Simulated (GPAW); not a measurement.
# In3As (Pm-3m) in GPAW: settings compared

Aim: see how the results for In3As move with the level of theory and the settings. Levels: PBEsol+D3(BJ)+ATM, PBEsol+D4. Tasks: relaxation of cell and atoms.

All numbers are computed with GPAW 26.7.0; they aren't measurements. Logs are shortened: lines on timing, memory, paths and dates and some standing lists are left out, and cuts for length are marked. The log counts tension as positive stress, the text compression.

### 1 The crystal as given

The structure is cubic, space group Pm-3m (No. 221). The conventional cell has a = 4.672 Å, b = 4.672 Å, c = 4.672 Å, α = 90.00°, β = 90.00°, γ = 90.00°. Around In (site symmetry 4/mmm) lie 8 In at 3.30 Å and 4 As at 3.30 Å. As (site symmetry m-3m) has 12 In at 3.30 Å as nearest neighbours.

The cell comes from a database or a generator and needn't be the stable form of this composition.

### 2 Relaxation of cell and atoms, PBEsol+D3(BJ)+ATM

Contents of run.py:

```python
from ase import Atoms
from ase.calculators.mixing import SumCalculator
from ase.filters import FrechetCellFilter
from ase.io import write
from ase.optimize import BFGS
from dftd3.ase import DFTD3
from gpaw import GPAW, PW, setup_paths

setup_paths.insert(0, '.')

atoms = Atoms(['In', 'In', 'In', 'As'],
              cell=[[4.671681, 0.0, 0.0],
                    [0.0, 4.671681, 0.0],
                    [0.0, 0.0, 4.671681]],
              scaled_positions=[[0.5, 0.5, 0.0],
                                [0.5, 0.0, 0.5],
                                [0.0, 0.5, 0.5],
                                [0.0, 0.0, 0.0]],
              pbc=True)

calc = GPAW(mode=PW(600),
            xc='PBEsol',
            kpts={'size': (6, 6, 6), 'gamma': True},
            occupations={'name': 'fermi-dirac', 'width': 0.05},
            nbands=36,
            convergence={'density': 1e-05, 'forces': 0.0001},
            maxiter=150,
            txt='gpaw.txt')
atoms.calc = SumCalculator([calc, DFTD3(damping='d3bj', params_tweaks=dict(method='pbesol', atm=True))])
opt = BFGS(FrechetCellFilter(atoms), trajectory='relax.traj', logfile='-')
done = opt.run(fmax=0.02, steps=60)
calc.write('gs.gpw')
write('result.traj', atoms)
print('Converged:', done)
print('Cell:', atoms.cell.cellpar().round(4))
print('Volume:', round(atoms.get_volume(), 4))
print(atoms.get_scaled_positions().round(5))
```

Potentials or basis: PAW data sets generated in the run's folder for this functional, pw.

Launch:

```bash
$ gpaw-setup -f PBEsol As In
$ OMP_NUM_THREADS=1 python run.py
```

gpaw.txt:

```text
__  _  _
 | _ |_)|_||  |
 |__||  | ||/\| - 26.7.0

Input parameters:
  mode=PW(ecut=600.0),
  convergence={'density': 1e-05, 'forces': 0.0001},
  kpts=MonkhorstPack(size=(6, 6, 6), gamma=True),
  maxiter=150,
  nbands=36,
  occupations=Occupations(name='fermi-dirac', width=0.05),
  xc=XC(name='PBEsol')

Diagonalizing LCAO Hamiltonian
Converting LCAO to pw mode
    .----------.
   /|          |
  / |          |
 *  |          |
 |  |          |
 | In          |
 |  .--In------.
 | /    In    /
 |/          /
 As---------*

Atoms  # Å, Bohr magnetons
|   | symbol |        x |        y |        z |    initial magnetic moments |
|---|--------|----------|----------|----------|-----------------------------|
| 0 |     In | 2.335841 | 2.335841 | 0.000000 | ( 0.0000,  0.0000,  0.0000) |
| 1 |     In | 2.335841 | 0.000000 | 2.335841 | ( 0.0000,  0.0000,  0.0000) |
| 2 |     In | 0.000000 | 2.335841 | 2.335841 | ( 0.0000,  0.0000,  0.0000) |
| 3 |     As | 0.000000 | 0.000000 | 0.000000 | ( 0.0000,  0.0000,  0.0000) |

Unit cell  # Å
| periodic |        x |        y |        z |  lengths |    angles |
|----------|----------|----------|----------|----------|-----------|
|      yes | 4.671681 | 0.000000 | 0.000000 | 4.671681 | 90.000000 |
|      yes | 0.000000 | 4.671681 | 0.000000 | 4.671681 | 90.000000 |
|      yes | 0.000000 | 0.000000 | 4.671681 | 4.671681 | 90.000000 |

Number of symmetries: 48
Symmetry operations  # r_c * U_cc + t_c -> r_c
|    | kind |            matrix            |
|----|------|------------------------------|
|  0 |  E   |  1, 0, 0,  0, 1, 0,  0, 0, 1 |
|  1 |  σ   |  1, 0, 0,  0, 1, 0,  0, 0,-1 |
|  2 |  σ   |  1, 0, 0,  0, 0, 1,  0, 1, 0 |
|  3 |  C4  |  1, 0, 0,  0, 0, 1,  0,-1, 0 |
|  4 |  C4  |  1, 0, 0,  0, 0,-1,  0, 1, 0 |
|  5 |  σ   |  1, 0, 0,  0, 0,-1,  0,-1, 0 |
|  6 |  σ   |  1, 0, 0,  0,-1, 0,  0, 0, 1 |
|  7 |  C2  |  1, 0, 0,  0,-1, 0,  0, 0,-1 |
|  8 |  σ   |  0, 1, 0,  1, 0, 0,  0, 0, 1 |
|  9 |  C2  |  0, 1, 0,  1, 0, 0,  0, 0,-1 |
| 10 |  C3  |  0, 1, 0,  0, 0, 1,  1, 0, 0 |
| 11 |  S6  |  0, 1, 0,  0, 0, 1, -1, 0, 0 |
| 12 |  S6  |  0, 1, 0,  0, 0,-1,  1, 0, 0 |
| 13 |  C3  |  0, 1, 0,  0, 0,-1, -1, 0, 0 |
| 14 |  C4  |  0, 1, 0, -1, 0, 0,  0, 0, 1 |
| 15 |  S4  |  0, 1, 0, -1, 0, 0,  0, 0,-1 |
| 16 |  C3  |  0, 0, 1,  1, 0, 0,  0, 1, 0 |
| 17 |  S6  |  0, 0, 1,  1, 0, 0,  0,-1, 0 |
| 18 |  σ   |  0, 0, 1,  0, 1, 0,  1, 0, 0 |
| 19 |  C4  |  0, 0, 1,  0, 1, 0, -1, 0, 0 |
| 20 |  C2  |  0, 0, 1,  0,-1, 0,  1, 0, 0 |
| 21 |  S4  |  0, 0, 1,  0,-1, 0, -1, 0, 0 |
[... 226 lines left out ...]
Forces  # eV/Ang
|        x |        y |        z |
|----------|----------|----------|
|  0.00000 |  0.00000 |  0.00000 |  # In   0
| -0.00000 | -0.00000 |  0.00000 |  # In   1
| -0.00000 | -0.00000 |  0.00000 |  # In   2
| -0.00000 | -0.00000 | -0.00000 |  # As   3

Interpolating wave functions to new cell

         In
             In

               In
       As

Atoms  # Å, Bohr magnetons
|   | symbol |        x |        y |        z |    initial magnetic moments |
|---|--------|----------|----------|----------|-----------------------------|
| 0 |     In | 2.329550 | 2.329550 | 0.000000 | ( 0.0000,  0.0000,  0.0000) |
| 1 |     In | 2.329550 | 0.000000 | 2.329550 | ( 0.0000,  0.0000,  0.0000) |
| 2 |     In | 0.000000 | 2.329550 | 2.329550 | ( 0.0000,  0.0000,  0.0000) |
| 3 |     As | 0.000000 | 0.000000 | 0.000000 | ( 0.0000,  0.0000,  0.0000) |

Unit cell  # Å
| periodic |         x |         y |        z |  lengths |    angles |
|----------|-----------|-----------|----------|----------|-----------|
|      yes |  4.659101 | -0.000000 | 0.000000 | 4.659101 | 90.000000 |
|      yes | -0.000000 |  4.659101 | 0.000000 | 4.659101 | 90.000000 |
|      yes |  0.000000 |  0.000000 | 4.659101 | 4.659101 | 90.000000 |

Number of symmetries: 48
Symmetry operations  # r_c * U_cc + t_c -> r_c
|    | kind |            matrix            |
|----|------|------------------------------|
|  0 |  E   |  1, 0, 0,  0, 1, 0,  0, 0, 1 |
|  1 |  σ   |  1, 0, 0,  0, 1, 0,  0, 0,-1 |
|  2 |  σ   |  1, 0, 0,  0, 0, 1,  0, 1, 0 |
|  3 |  C4  |  1, 0, 0,  0, 0, 1,  0,-1, 0 |
|  4 |  C4  |  1, 0, 0,  0, 0,-1,  0, 1, 0 |
|  5 |  σ   |  1, 0, 0,  0, 0,-1,  0,-1, 0 |
|  6 |  σ   |  1, 0, 0,  0,-1, 0,  0, 0, 1 |
|  7 |  C2  |  1, 0, 0,  0,-1, 0,  0, 0,-1 |
|  8 |  σ   |  0, 1, 0,  1, 0, 0,  0, 0, 1 |
|  9 |  C2  |  0, 1, 0,  1, 0, 0,  0, 0,-1 |
| 10 |  C3  |  0, 1, 0,  0, 0, 1,  1, 0, 0 |
| 11 |  S6  |  0, 1, 0,  0, 0, 1, -1, 0, 0 |
| 12 |  S6  |  0, 1, 0,  0, 0,-1,  1, 0, 0 |
| 13 |  C3  |  0, 1, 0,  0, 0,-1, -1, 0, 0 |
| 14 |  C4  |  0, 1, 0, -1, 0, 0,  0, 0, 1 |
| 15 |  S4  |  0, 1, 0, -1, 0, 0,  0, 0,-1 |
| 16 |  C3  |  0, 0, 1,  1, 0, 0,  0, 1, 0 |
| 17 |  S6  |  0, 0, 1,  1, 0, 0,  0,-1, 0 |
| 18 |  σ   |  0, 0, 1,  0, 1, 0,  1, 0, 0 |
| 19 |  C4  |  0, 0, 1,  0, 1, 0, -1, 0, 0 |
| 20 |  C2  |  0, 0, 1,  0,-1, 0,  1, 0, 0 |
| 21 |  S4  |  0, 0, 1,  0,-1, 0, -1, 0, 0 |
[... 225 lines left out ...]
Forces  # eV/Ang
|        x |        y |        z |
|----------|----------|----------|
|  0.00000 |  0.00000 | -0.00000 |  # In   0
| -0.00000 | -0.00000 | -0.00000 |  # In   1
|  0.00000 |  0.00000 |  0.00000 |  # In   2
| -0.00000 |  0.00000 |  0.00000 |  # As   3

Interpolating wave functions to new cell

         In
            In

              In
       As

Atoms  # Å, Bohr magnetons
|   | symbol |         x |         y |         z |    initial magnetic moments |
|---|--------|-----------|-----------|-----------|-----------------------------|
| 0 |     In |  2.242062 |  2.242062 | -0.000000 | ( 0.0000,  0.0000,  0.0000) |
| 1 |     In |  2.242062 | -0.000000 |  2.242062 | ( 0.0000,  0.0000,  0.0000) |
| 2 |     In |  0.000000 |  2.242062 |  2.242062 | ( 0.0000,  0.0000,  0.0000) |
| 3 |     As | -0.000000 |  0.000000 | -0.000000 | ( 0.0000,  0.0000,  0.0000) |

Unit cell  # Å
| periodic |        x |         y |         z |  lengths |    angles |
|----------|----------|-----------|-----------|----------|-----------|
|      yes | 4.484124 |  0.000000 | -0.000000 | 4.484124 | 90.000000 |
|      yes | 0.000000 |  4.484124 | -0.000000 | 4.484124 | 90.000000 |
|      yes | 0.000000 | -0.000000 |  4.484124 | 4.484124 | 90.000000 |

Number of symmetries: 48
Symmetry operations  # r_c * U_cc + t_c -> r_c
|    | kind |            matrix            |
|----|------|------------------------------|
|  0 |  E   |  1, 0, 0,  0, 1, 0,  0, 0, 1 |
|  1 |  σ   |  1, 0, 0,  0, 1, 0,  0, 0,-1 |
|  2 |  σ   |  1, 0, 0,  0, 0, 1,  0, 1, 0 |
|  3 |  C4  |  1, 0, 0,  0, 0, 1,  0,-1, 0 |
|  4 |  C4  |  1, 0, 0,  0, 0,-1,  0, 1, 0 |
|  5 |  σ   |  1, 0, 0,  0, 0,-1,  0,-1, 0 |
|  6 |  σ   |  1, 0, 0,  0,-1, 0,  0, 0, 1 |
|  7 |  C2  |  1, 0, 0,  0,-1, 0,  0, 0,-1 |
|  8 |  σ   |  0, 1, 0,  1, 0, 0,  0, 0, 1 |
|  9 |  C2  |  0, 1, 0,  1, 0, 0,  0, 0,-1 |
| 10 |  C3  |  0, 1, 0,  0, 0, 1,  1, 0, 0 |
| 11 |  S6  |  0, 1, 0,  0, 0, 1, -1, 0, 0 |
| 12 |  S6  |  0, 1, 0,  0, 0,-1,  1, 0, 0 |
| 13 |  C3  |  0, 1, 0,  0, 0,-1, -1, 0, 0 |
| 14 |  C4  |  0, 1, 0, -1, 0, 0,  0, 0, 1 |
| 15 |  S4  |  0, 1, 0, -1, 0, 0,  0, 0,-1 |
| 16 |  C3  |  0, 0, 1,  1, 0, 0,  0, 1, 0 |
| 17 |  S6  |  0, 0, 1,  1, 0, 0,  0,-1, 0 |
| 18 |  σ   |  0, 0, 1,  0, 1, 0,  1, 0, 0 |
| 19 |  C4  |  0, 0, 1,  0, 1, 0, -1, 0, 0 |
| 20 |  C2  |  0, 0, 1,  0,-1, 0,  1, 0, 0 |
| 21 |  S4  |  0, 0, 1,  0,-1, 0, -1, 0, 0 |
[... 198 lines left out ...]
|         14 |        -6.159 |     2.000 |
|         15 |        -4.195 |     2.000 |
|         16 |         1.537 |     2.000 |
|         17 |         4.399 |     2.000 |
|         18 |         4.399 |     2.000 |
|         19 |         4.399 |     2.000 |
[... 8 lines left out ...]
|         28 |        14.246 |     0.000 |
|         29 |        15.391 |     0.000 |
|        ... |               |           |
|         35 |        18.433 |     0.000 |

No gap
No difference between direct/indirect transitions

Stress tensor  # eV/Ang^3
|         x |         y |         z |
|-----------|-----------|-----------|
| -0.022053 |  0.000000 |  0.000000 |
|  0.000000 | -0.022053 | -0.000000 |
|  0.000000 | -0.000000 | -0.022053 |

Forces  # eV/Ang
|        x |        y |        z |
|----------|----------|----------|
|  0.00000 | -0.00000 | -0.00000 |  # In   0
| -0.00000 |  0.00000 | -0.00000 |  # In   1
| -0.00000 |  0.00000 | -0.00000 |  # In   2
| -0.00000 |  0.00000 |  0.00000 |  # As   3

Interpolating wave functions to new cell

         In
            In

              In
       As

Atoms  # Å, Bohr magnetons
|   | symbol |         x |         y |         z |    initial magnetic moments |
|---|--------|-----------|-----------|-----------|-----------------------------|
| 0 |     In |  2.255461 |  2.255461 | -0.000000 | ( 0.0000,  0.0000,  0.0000) |
| 1 |     In |  2.255461 | -0.000000 |  2.255461 | ( 0.0000,  0.0000,  0.0000) |
| 2 |     In |  0.000000 |  2.255461 |  2.255461 | ( 0.0000,  0.0000,  0.0000) |
| 3 |     As | -0.000000 |  0.000000 | -0.000000 | ( 0.0000,  0.0000,  0.0000) |

Unit cell  # Å
| periodic |        x |         y |         z |  lengths |    angles |
|----------|----------|-----------|-----------|----------|-----------|
|      yes | 4.510922 |  0.000000 | -0.000000 | 4.510922 | 90.000000 |
|      yes | 0.000000 |  4.510922 | -0.000000 | 4.510922 | 90.000000 |
|      yes | 0.000000 | -0.000000 |  4.510922 | 4.510922 | 90.000000 |

Number of symmetries: 48
Symmetry operations  # r_c * U_cc + t_c -> r_c
|    | kind |            matrix            |
|----|------|------------------------------|
|  0 |  E   |  1, 0, 0,  0, 1, 0,  0, 0, 1 |
|  1 |  σ   |  1, 0, 0,  0, 1, 0,  0, 0,-1 |
|  2 |  σ   |  1, 0, 0,  0, 0, 1,  0, 1, 0 |
|  3 |  C4  |  1, 0, 0,  0, 0, 1,  0,-1, 0 |
|  4 |  C4  |  1, 0, 0,  0, 0,-1,  0, 1, 0 |
|  5 |  σ   |  1, 0, 0,  0, 0,-1,  0,-1, 0 |
|  6 |  σ   |  1, 0, 0,  0,-1, 0,  0, 0, 1 |
|  7 |  C2  |  1, 0, 0,  0,-1, 0,  0, 0,-1 |
|  8 |  σ   |  0, 1, 0,  1, 0, 0,  0, 0, 1 |
|  9 |  C2  |  0, 1, 0,  1, 0, 0,  0, 0,-1 |
| 10 |  C3  |  0, 1, 0,  0, 0, 1,  1, 0, 0 |
| 11 |  S6  |  0, 1, 0,  0, 0, 1, -1, 0, 0 |
| 12 |  S6  |  0, 1, 0,  0, 0,-1,  1, 0, 0 |
| 13 |  C3  |  0, 1, 0,  0, 0,-1, -1, 0, 0 |
| 14 |  C4  |  0, 1, 0, -1, 0, 0,  0, 0, 1 |
| 15 |  S4  |  0, 1, 0, -1, 0, 0,  0, 0,-1 |
| 16 |  C3  |  0, 0, 1,  1, 0, 0,  0, 1, 0 |
| 17 |  S6  |  0, 0, 1,  1, 0, 0,  0,-1, 0 |
| 18 |  σ   |  0, 0, 1,  0, 1, 0,  1, 0, 0 |
| 19 |  C4  |  0, 0, 1,  0, 1, 0, -1, 0, 0 |
| 20 |  C2  |  0, 0, 1,  0,-1, 0,  1, 0, 0 |
| 21 |  S4  |  0, 0, 1,  0,-1, 0, -1, 0, 0 |
[... 197 lines left out ...]
|         14 |        -6.374 |     2.000 |
|         15 |        -4.286 |     2.000 |
|         16 |         1.317 |     2.000 |
|         17 |         4.262 |     2.000 |
|         18 |         4.262 |     2.000 |
|         19 |         4.262 |     2.000 |
[... 8 lines left out ...]
|         28 |        13.956 |     0.000 |
|         29 |        15.127 |     0.000 |
|        ... |               |           |
|         35 |        18.051 |     0.000 |

No gap
No difference between direct/indirect transitions

Stress tensor  # eV/Ang^3
|         x |         y |         z |
|-----------|-----------|-----------|
| -0.015130 |  0.000000 |  0.000000 |
|  0.000000 | -0.015130 | -0.000000 |
|  0.000000 | -0.000000 | -0.015130 |

Forces  # eV/Ang
|        x |        y |        z |
|----------|----------|----------|
| -0.00000 |  0.00000 |  0.00000 |  # In   0
|  0.00000 | -0.00000 |  0.00000 |  # In   1
| -0.00000 |  0.00000 |  0.00000 |  # In   2
| -0.00000 |  0.00000 | -0.00000 |  # As   3

# Writing to gs.gpw (mode='')
```

Wall time 2.8 min (1 thread of Arm Neoverse V1, shared host); peak memory 0.27 GiB.

What came out:

```yaml
Free_energy: -15.8573 eV
Relaxed_volume: 22.95 Å³/atom
Relaxed_cell: a = 4.511 Å, b = 4.511 Å, c = 4.511 Å, α = 90.00°, β = 90.00°, γ = 90.00°
Space_group_after_relaxing_to_0.05_Å: Pm-3m (No. 221)
Energy_gained_by_relaxing: 40.7 meV/atom
Ionic_steps: 4
Pressure_after_relaxing: -0.1 GPa
Band_gap_on_the_k_mesh: none (metal or under the smearing width)
Dispersion_energy_per_atom: -0.372 eV
```

Step by step:
```tsv
step	energy change (eV)	largest force (eV/Å)	pressure (GPa)	volume (Å³)
1	0.0000	0.0000	-4.75	101.96
2	-0.0233	0.0000	-4.47	101.14
3	-0.1579	0.0000	0.92	90.16
4	-0.1628	0.0000	-0.10	91.79
```

Final structure:
```xyz
4
Lattice="4.5109 0.0000 0.0000 0.0000 4.5109 0.0000 0.0000 0.0000 4.5109" Properties=species:S:1:pos:R:3 pbc="T T T"
In    2.2555    2.2555    0.0000
In    2.2555    0.0000    2.2555
In    0.0000    2.2555    2.2555
As    0.0000    0.0000    0.0000
```

Caveat: the real-space grid changes only in steps as the cell moves; pairwise dispersion overbinds metals, which lowers pressure and volume.

### 3 Relaxation of cell and atoms, PBEsol+D4

Changes to run.py since step 2:

```diff
@@ -5,3 +5,3 @@
 from ase.optimize import BFGS
-from dftd3.ase import DFTD3
+from dftd4.ase import DFTD4
 from gpaw import GPAW, PW, setup_paths
@@ -28,3 +28,3 @@
             txt='gpaw.txt')
-atoms.calc = SumCalculator([calc, DFTD3(damping='d3bj', params_tweaks=dict(method='pbesol', atm=True))])
+atoms.calc = SumCalculator([calc, DFTD4(method='pbesol')])
 opt = BFGS(FrechetCellFilter(atoms), trajectory='relax.traj', logfile='-')
```

Potentials or basis: PAW data sets generated in the run's folder for this functional, pw.

Launch:

```bash
$ gpaw-setup -f PBEsol As In
$ OMP_NUM_THREADS=1 python run.py
```

Run time: 2.8 min. Hardware: 1 thread of Arm Neoverse V1, shared host; peak memory 0.27 GiB.

Results (log left out):

* Free energy: -15.3323 eV
* Relaxed volume: 23.31 Å³/atom
* Relaxed cell: a = 4.534 Å, b = 4.534 Å, c = 4.534 Å, α = 90.00°, β = 90.00°, γ = 90.00°
* Space group after relaxing (to 0.05 Å): Pm-3m (No. 221)
* Energy gained by relaxing: 28.9 meV/atom
* Ionic steps: 4
* Pressure after relaxing: -0.1 GPa
* Band gap on the k mesh: none (metal or under the smearing width)
* Dispersion energy per atom: -0.236 eV

Step by step:
```tsv
step	energy change (eV)	largest force (eV/Å)	pressure (GPa)	volume (Å³)
1	0.0000	0.0000	-4.01	101.96
2	-0.0165	0.0000	-3.77	101.26
3	-0.1124	0.0000	0.66	92.01
4	-0.1154	0.0000	-0.06	93.23
```

Final structure:
```xyz
4
Lattice="4.5343 0.0000 0.0000 0.0000 4.5343 0.0000 0.0000 0.0000 4.5343" Properties=species:S:1:pos:R:3 pbc="T T T"
In    2.2672    2.2672    0.0000
In    2.2672    0.0000    2.2672
In    0.0000    2.2672    2.2672
As    0.0000    0.0000    0.0000
```

Levels at points of the mesh, in eV from the Fermi level:
```
           k point  band 20  band 21  band 22  band 23  band 24  band 25
(0.00, 0.00, 0.00)    -3.24    -1.75    -1.75     2.16     2.16     2.16
(0.50, 0.00, 0.00)    -1.80    -0.90    -0.21    -0.21    -0.02     1.32
(0.50, 0.50, 0.00)    -0.86    -0.48     0.63     0.63     1.90     1.90
(0.50, 0.50, 0.50)    -4.28    -4.28    -4.28    -3.78     5.10     5.10
```

Caveat: the real-space grid changes only in steps as the cell moves; pairwise dispersion overbinds metals, which lowers pressure and volume.
